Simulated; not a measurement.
**GaN: response to strain**

Aim: deform GaN (equal xx and yy strain of -1 %) and compute stress, forces and field gradients with LAPW, PAW and all-electron datasets made for the crystal.

Program: an electronic-structure code. Level of theory: DFT PBE, scalar-relativistic. These are calculated values, not measurements.

## (1) The starting structure

The structure is cubic, space group Fm-3m (No. 225). The conventional cell has a = 3.985 Å, b = 3.985 Å, c = 3.985 Å, α = 90.00°, β = 90.00°, γ = 90.00°. Ga (site symmetry m-3m) has 6 N at 1.99 Å as nearest neighbours. Around N (site symmetry m-3m) lie 6 Ga at 1.99 Å.

Coordinates:

```cif
data_structure
_symmetry_space_group_name_H-M 'Fm-3m'
_symmetry_Int_Tables_number 225
_cell_length_a 3.9850
_cell_length_b 3.9850
_cell_length_c 3.9850
_cell_angle_alpha 90.000
_cell_angle_beta 90.000
_cell_angle_gamma 90.000
_cell_volume 63.28
loop_
_atom_site_label
_atom_site_type_symbol
_atom_site_symmetry_multiplicity
_atom_site_Wyckoff_symbol
_atom_site_fract_x
_atom_site_fract_y
_atom_site_fract_z
_atom_site_occupancy
Ga1 Ga 4 b 0.50000 0.00000 0.00000 1
N1 N 4 a 0.00000 0.00000 0.00000 1
```

The file gives the conventional cell by its symmetry; the runs use the cell typed in the input.

Atoms are numbered in the order of the input: Ga1, N2.

## (2) After the deformation

Space group Fm-3m before, I4/mmm after.

## (3) LAPW, all electrons

The input, input.yaml:

```yaml
crystal:
  lattice:
    - [0.0, 1.972575, 1.9925]
    - [1.972575, 0.0, 1.9925]
    - [1.972575, 1.972575, 0.0]
  atoms:
    - { symbol: Ga, position: [0.5, 0.5, 0.5] }
    - { symbol: "N", position: [0.0, 0.0, 0.0] }
kpoints:
  mp_grid: { grid: [13, 13, 13] }
  band_path:
    path:
      - [0.0, 0.0, 0.0]
      - [0.0, 0.5, 0.5]
      - [0.25, 0.75, 0.5]
      - [0.0, 0.5, 0.0]
      - [0.0, 0.0, 0.0]
      - [0.5, 0.5, 0.0]
      - [0.3725125, 0.6274875, 0.0]
      - [-0.3725125, 0.3725125, 0.0]
      - [0.0, 0.0, 0.0]
    npoints: 5
scf:
  occupations: { method: fermi_dirac, width: 0.02 }
hamiltonian:
  xc: pbe
  pseudopotentials: { kind: all_electron, lapw: { basis_error: 0.001 } }
output:
  forces: true
  stress: true
  eigenvalues: true
```

On the command line:

```sh
$ dft run input.yaml --threads 1 --pin off --max-ram 3072MiB --backend cpu --events-out ev --progress --plain --runs-dir out
```

The program printed, shortened:

```text
LAPW: plane waves up to 10.399 Å⁻¹, error target 1.0e-3 eV per atom; small_component_spin mean_spin; N in spheres of 0.867 Å, 7 of its electrons in bands, Dirac shells []; Ga in spheres of 1.105 Å, 21 of its electrons in bands, Dirac shells []
[...]
Pseudopotentials: kind: all_electron
Pseudopotential: Ga, LAPW, valence charge 21, Koelling and Harmon's equation, gaussian nucleus
Pseudopotential: N, LAPW, valence charge 7, Koelling and Harmon's equation, gaussian nucleus
Functional definition: PBE
[...]
Crystal: 2 atoms, lattice volume = 15.506 Å³
Basis set: ecut = 412.0196562904318 eV, 291 PW (Γ), exchange–correlation at level 2
Bands: 18, of which v1, the nominal top of the filled ones, is band 14 counted from 1 (13 counted from 0)
Symmetry: 16 space group operations
Space group: I4/mmm (ITA 139), of the structure as read, at distance tolerance 2.5e-5 Å
k-points: 196 of 2197
[...]
SCF iter   1: F=—  HF=-54391.226950 eV  |F-HF|=—  |Δ(HF+E_count)|=         —  Δρ=1.67e-1  dr2=4.35e0  ethr=1.55e-2  ⟨swp⟩=2.0  Hψ=22827  notcnv=0
[...]
the basis was enlarged: its passes take 151.3 KiB over the memory plan, 1 of 1 planned eigensolver slots
[...]
SCF iter   7: F=-54389.126048 eV  HF=-54389.126048 eV  |F-HF|=2.23e-9  |Δ(HF+E_count)|=   5.52e-7  Δρ=9.03e-6  dr2=5.43e-9  ethr=2.93e-9  ⟨swp⟩=3.0  Hψ=10439  notcnv=0
[...]
NSCF: frozen V_eff on 41 k-points
SCF converged after 7 iterations
Free energy (F): -54389.126048 eV
[...]
E sigma→0 (E₀):  -54389.126048 eV
Fermi energy:    20.654835 eV
[...]
--- Forces (eV/Å), atoms counted from 1 ---
  atom   1  Ga     0.00000000     0.00000000     0.00000000
  atom   2  N     -0.00000000     0.00000000     0.00000000
[...]
--- Stress (GPa, compression-positive) ---
       81.263302       0.000000       0.000000
        0.000000      81.263302       0.000000
        0.000000       0.000000      75.537490
  P = ⅓ Tr σ = 79.3547 GPa (793.547 kbar)
--- Band table (eV; the first three rows and the last of 196) ---
  k-point 0: bands = ["-355.2258", "-123.1076", "-73.8683", "-73.8580", "-73.8580", "0.1394", "5.4602", "5.4736", "5.4736", "5.6182", "5.6352", "18.8029", "18.8029", "18.8939", "24.3552", "35.3232", "35.4029", "35.4029"]
[...]
```

It took 23 s on 1 thread of Arm Neoverse V2, shared host; peak memory 0.54 GiB.

This run gives: pressure 79.35 GPa; gap 1.90 eV.

## (4) Frozen-core PAW

The input, input.yaml:

```yaml
crystal:
  lattice:
    - [0.0, 1.972575, 1.9925]
    - [1.972575, 0.0, 1.9925]
    - [1.972575, 1.972575, 0.0]
  atoms:
    - { symbol: Ga, position: [0.5, 0.5, 0.5] }
    - { symbol: "N", position: [0.0, 0.0, 0.0] }
kpoints:
  mp_grid: { grid: [13, 13, 13] }
scf:
  occupations: { method: fermi_dirac, width: 0.02 }
hamiltonian:
  xc: pbe
  pseudopotentials: { kind: paw }
output:
  forces: true
  stress: true
  eigenvalues: true
  efg: { contact_densities: true }
```

On the command line:

```sh
$ dft run input.yaml --threads 1 --pin off --max-ram 3072MiB --backend cpu --events-out ev --progress --plain --runs-dir out
```

The program printed, shortened:

```text
[...]
Pseudopotentials: kind: paw
Pseudopotential: Ga, paw, valence charge 13, recommended cutoff 420 eV (normal)
Pseudopotential: N, paw, valence charge 5, recommended cutoff 420 eV (normal)
[... 1 set-up line as earlier in the session ...]
[...]
Crystal: 2 atoms, lattice volume = 15.506 Å³
Basis set: ecut = 420 eV, 315 PW (Γ), exchange–correlation on 40×40×40 points (8 copies of the dense FFT grid, shifted against one another)
Bands: 13, of which v1, the nominal top of the filled ones, is band 9 counted from 1 (8 counted from 0)
[... 2 set-up lines as earlier in the session ...]
k-points: 196 of 2197
[...]
SCF iter   1: F=—  HF=-4166.170303 eV  |F-HF|=—  |Δ(HF+E_count)|=         —  Δρ=3.54e-3  dr2=1.37e-3  ethr=1.77e-3  ⟨swp⟩=4.8  Hψ=13206  notcnv=0
[...]
Fermi energy:    18.061318 eV
[...]
--- Forces (eV/Å), atoms counted from 1 ---
  atom   1  Ga     0.00000000     0.00000000    -0.00000000
  atom   2  N     -0.00000000     0.00000000     0.00000000
[...]
--- Stress (GPa, compression-positive) ---
       81.313804       0.000000       0.000000
        0.000000      81.313804       0.000000
        0.000000       0.000000      75.568706
  P = ⅓ Tr σ = 79.3988 GPa (793.988 kbar)
--- PAW observables at the nuclei: V_zz in 10²¹ V/m², potentials from the cell's mean, atoms counted from 1 ---
  atom   1  Ga V_zz =    +1.078903   η = 0.0000   by run symmetry: allowed
            electrostatic potential = -4142.343584 V   contact ρ = 187389.184105 e/Å³
  atom   2  N  V_zz =    -0.021441   η = 0.0000   by run symmetry: allowed
            electrostatic potential = -526.612172 V   contact ρ = 1413.687224 e/Å³
--- Band table (eV; the first three rows and the last of 196) ---
  k-point 0: bands = ["-2.4541", "2.8916", "2.9046", "2.9046", "3.0482", "3.0659", "16.2054", "16.2054", "16.2956", "21.7331", "32.7446", "32.8232", "32.8232"]
[...]
```

It took 3.1 s on 1 thread of Arm Neoverse V2, shared host; peak memory 0.36 GiB.

Read from it: pressure 79.40 GPa; gap on the k mesh 2.00 eV (an odd mesh misses the zone boundary); Vzz Ga1 1.08 (η = 0.00), N2 -0.02 (η = 0.00) (10²¹ V/m²).

## (5) All-electron PAW on datasets made for the crystal

input.yaml, as its differences from that of step 4:

```diff
@@ -14,3 +14,3 @@
   xc: pbe
-  pseudopotentials: { kind: paw }
+  pseudopotentials: { kind: all_electron, datasets: crystal }
 output:
```

On the command line:

```sh
$ dft run input.yaml --threads 1 --pin off --max-ram 3072MiB --backend cpu --events-out ev --progress --plain --runs-dir out
```

The program printed:

```text
hamiltonian.pseudopotentials.datasets: crystal makes datasets for this crystal and solves the spheres of its atoms anew in each pass: cutoff 480.0 eV, the density's 1920.0 eV; for an error of 0.50 meV an atom under PBE, 1.0 meV for the cell; an energy difference from a run of another recipe may be off by several times the error for the cell, under r2SCAN by more, where some 0.1 meV an atom stays at smaller errors; N in spheres of 0.884 Å, 5 of its electrons in bands; Ga in spheres of 1.085 Å, 13 of its electrons in bands, 8 on its site; only band paths and densities of states list, in semicore columns, the levels of the semicore shells that are solved separately: 3s of Ga, 3p of Ga
Engine: dft
[... 1 set-up line as earlier in the session ...]
Pseudopotential: Ga, paw, valence charge 21, recommended cutoff 480 eV (normal), Koelling and Harmon's equation, gaussian nucleus
Pseudopotential: N, paw, valence charge 5, recommended cutoff 480 eV (normal), Koelling and Harmon's equation, gaussian nucleus
[... 1 set-up line as earlier in the session ...]
  parameter kappa = 0.804
  parameter beta = 0.06672455060314922
  exchange = pbe_x(kappa = kappa, mu = beta*pi^2/3)
  correlation = pbe_c(beta = beta)
Crystal: 2 atoms, lattice volume = 15.506 Å³
Basis set: ecut = 480 eV, 339 PW (Γ), exchange–correlation on 48×48×40 points (8 copies of the dense FFT grid, shifted against one another)
Bands: 13, of which v1, the nominal top of the filled ones, is band 9 counted from 1 (8 counted from 0)
[... 2 set-up lines as earlier in the session ...]
k-points: 196 of 2197
Non-local potential: Ga, projectors of the file, l = 0: 1, l = 1: 1, l = 2: 2
Non-local potential: N, projectors of the file, l = 0: 1, l = 1: 1
PAW form: soft (Blöchl's): semilocal exchange-correlation on the pseudo side does not see the compensation charge
PAW one-centre angular grid: Ga, 590 points (default); XC on its mesh's 1839 points in the sphere
PAW one-centre angular grid: N, 110 points (default); XC on its mesh's 1915 points in the sphere
Initial density: superposition of atomic densities (neutral atoms: chi_scale 0, normalization atom)
Initial wavefunctions: pseudopotential atomic-orbital guess
Functional: x = pbe(κ = 0.804, μ = 0.2195149727645171), c = pbe(β = 0.06672455060314922)
iter 1 solved again at ethr=3.40e-2 eV; its pass at ethr=1.00e-1 eV (dr2=6.12e0 eV) is discarded
SCF iter   1: F=—  HF=-54391.031613 eV  |F-HF|=—  |Δ(HF+E_count)|=         —  Δρ=2.05e-1  dr2=6.51e0  ethr=3.40e-2  ⟨swp⟩=2.0  Hψ=12299  notcnv=0
preconditioner: auto → none  [insulator: Δε(μ)=4.366 eV  Ē_g=20.546 eV  σ=0.020 eV  W_gap=1.00  n_scr=8 (ndim 8)  ℏωp=40.0 eV  f_vac=0.000  D(μ)=0.00/eV (n_scr^D=0)  ε∞_Penn≈4.8]
iter 2 solved again at ethr=2.97e-3 eV; its pass at ethr=3.40e-2 eV (dr2=5.34e-1 eV) is discarded
SCF iter   2: F=—  HF=-54389.281016 eV  |F-HF|=—  |Δ(HF+E_count)|=    1.75e0  Δρ=7.96e-2  dr2=5.41e-1  ethr=2.97e-3  ⟨swp⟩=2.0  Hψ=11514  notcnv=0
SCF iter   3: F=—  HF=-54389.114930 eV  |F-HF|=—  |Δ(HF+E_count)|=   1.66e-1  Δρ=2.01e-2  dr2=3.22e-2  ethr=2.97e-3  ⟨swp⟩=3.0  Hψ=6285  notcnv=0
SCF iter   4: F=—  HF=-54389.131368 eV  |F-HF|=—  |Δ(HF+E_count)|=   1.64e-2  Δρ=7.63e-3  dr2=4.15e-3  ethr=1.79e-4  ⟨swp⟩=3.0  Hψ=6281  notcnv=0
SCF iter   5: F=—  HF=-54389.125869 eV  |F-HF|=—  |Δ(HF+E_count)|=   5.50e-3  Δρ=1.37e-3  dr2=1.32e-4  ethr=2.31e-5  ⟨swp⟩=3.0  Hψ=7374  notcnv=0  defer=1
SCF iter   6: F=—  HF=-54389.126500 eV  |F-HF|=—  |Δ(HF+E_count)|=   6.31e-4  Δρ=4.79e-4  dr2=1.16e-5  ethr=7.33e-7  ⟨swp⟩=3.0  Hψ=6365  notcnv=0
SCF iter   7: F=—  HF=-54389.126501 eV  |F-HF|=—  |Δ(HF+E_count)|=   9.01e-7  Δρ=6.44e-5  dr2=3.04e-7  ethr=6.44e-8  ⟨swp⟩=3.0  Hψ=4662  notcnv=0
SCF iter   8: F=-54389.126501 eV  HF=-54389.126501 eV  |F-HF|=9.02e-10  |Δ(HF+E_count)|=   9.92e-8  Δρ=6.52e-6  dr2=2.61e-9  ethr=1.69e-9  ⟨swp⟩=3.0  Hψ=5628  notcnv=0
SCF 1 converged in 8 iterations: F = -54389.126501 eV  dr2 = 2.61e-9
  Residual-converged pass: ⟨swp⟩=2.7  Hψ=4610  notcnv=0  max |occ|·‖R‖ = 5.2e-6 eV (tolerance 5.3e-6 eV)  dr2=2.58e-9  dr2_onsite=3.55e-9  max |Δocc| = 0.0e0
SCF converged after 8 iterations
Free energy (F): -54389.126501 eV
Harris-Foulkes:  -54389.126501 eV  (|F-HF|=9.02e-10)
Internal energy: -54389.126501 eV  (E = F + TS)
E sigma→0 (E₀):  -54389.126501 eV
Past the cutoff: the bands carry plane waves up to 1.75 times it, of which those up to 1.5 times it add -0.000145 eV an atom, each by itself; the spheres take 0.000120 eV an atom off the energy for waves past 1.75 times it
By the cutoff:   a pressure is off by up to 0.008 GPa (1.2 times the spheres' own share and the shells' term, over an atom's volume, and 0.004 GPa: a bound that held against runs at twice the plane waves)
Past the cutoffs: a stress includes 0.0036 GPa for waves and charges beyond them, in addition to the slope of what the spheres take
In the spheres:  the bands' charges fall short by 1.3e-7 e at most (sound up to 1e-3), those of shells solved beside the bands by 1.1e-8 e (sound up to 5e-4)
Fermi energy:    20.654806 eV
--- Per-component energies (eV) ---
  The terms above E_closure are by the made datasets' own strengths, without shells solved beside the bands.
--- Forces (eV/Å), atoms counted from 1 ---
  atom   1  Ga     0.00000000    -0.00000000    -0.00000000
  atom   2  N     -0.00000000     0.00000000     0.00000000
  max |Σ_I F_I| component: 2.21e-29 eV/Å
--- Stress (GPa, compression-positive) ---
       81.259933       0.000000       0.000000
        0.000000      81.259933       0.000000
        0.000000       0.000000      75.535178
  P = ⅓ Tr σ = 79.3517 GPa (793.517 kbar)
  It holds what live shells' own plane waves past their cutoff add
--- PAW observables at the nuclei: V_zz in 10²¹ V/m², potentials from the cell's mean, atoms counted from 1 ---
  atom   1  Ga V_zz =    +1.088572   η = 0.0000   by run symmetry: allowed
            electrostatic potential = -4142.018418 V   contact ρ = 187458.785510 e/Å³
  atom   2  N  V_zz =    -0.025380   η = 0.0000   by run symmetry: allowed
            electrostatic potential = -526.603627 V   contact ρ = 1413.928573 e/Å³
--- Band table (eV; the first three rows and the last of 196) ---
  k-point 0: bands = ["0.1394", "5.4601", "5.4738", "5.4738", "5.6183", "5.6350", "18.8028", "18.8028", "18.8938", "24.3553", "35.3232"]
  k-point 1: bands = ["0.2793", "5.4561", "5.4767", "5.4842", "5.6025", "5.6171", "18.1730", "18.8351", "18.8914", "24.8439", "33.4771"]
  k-point 2: bands = ["0.6924", "5.4252", "5.4650", "5.4770", "5.5980", "5.6044", "16.6720", "18.9287", "18.9628", "25.7607", "31.6776"]
  k-point 195: bands = ["2.6968", "5.1505", "5.7773", "5.8993", "5.9302", "8.9508", "10.9333", "15.3080", "15.9362", "22.1245", "27.9750"]
```

Wall time 14 s (1 thread of Arm Neoverse V2, shared host); peak memory 0.67 GiB.

This run gives: pressure 79.35 GPa; gap on the k mesh 2.01 eV (an odd mesh misses the zone boundary); Vzz Ga1 1.09 (η = 0.00), N2 -0.03 (η = 0.00) (10²¹ V/m²).

## (6) Side by side

Stress (GPa, compression positive):

```
          method     xx     yy     zz    yz    xz    xy
            LAPW  81.26  81.26  75.54  0.00  0.00  0.00
             PAW  81.31  81.31  75.57  0.00  0.00  0.00
crystal datasets  81.26  81.26  75.54  0.00  0.00  0.00
```

```
          method  pressure (GPa)  gap on the k mesh (eV)  Vzz Ga1 (10²¹ V/m²)  Vzz N2 (10²¹ V/m²)  SCF cycles, all passes
            LAPW           79.35                    2.01                    –                   –                       7
             PAW           79.40                    2.00                 1.08               -0.02                       6
crystal datasets           79.35                    2.01                 1.09               -0.03                       8
```

## (7) Summary of results

| quantity | value |
| --- | --- |
| pressure | LAPW 79.35, PAW 79.40, crystal datasets 79.35 GPa |
| largest shear or deviatoric stress (LAPW) | 3.82 GPa |

The largest part of the stress beyond the pressure is 3.82 GPa in size, in the zz component; the atoms are carried along and not relaxed. No run of the undeformed cell stands beside it, so the pressure holds what the given cell had before the change. PAW: stress within 0.05 GPa of LAPW. Crystal datasets: stress within 0.01 GPa of LAPW.
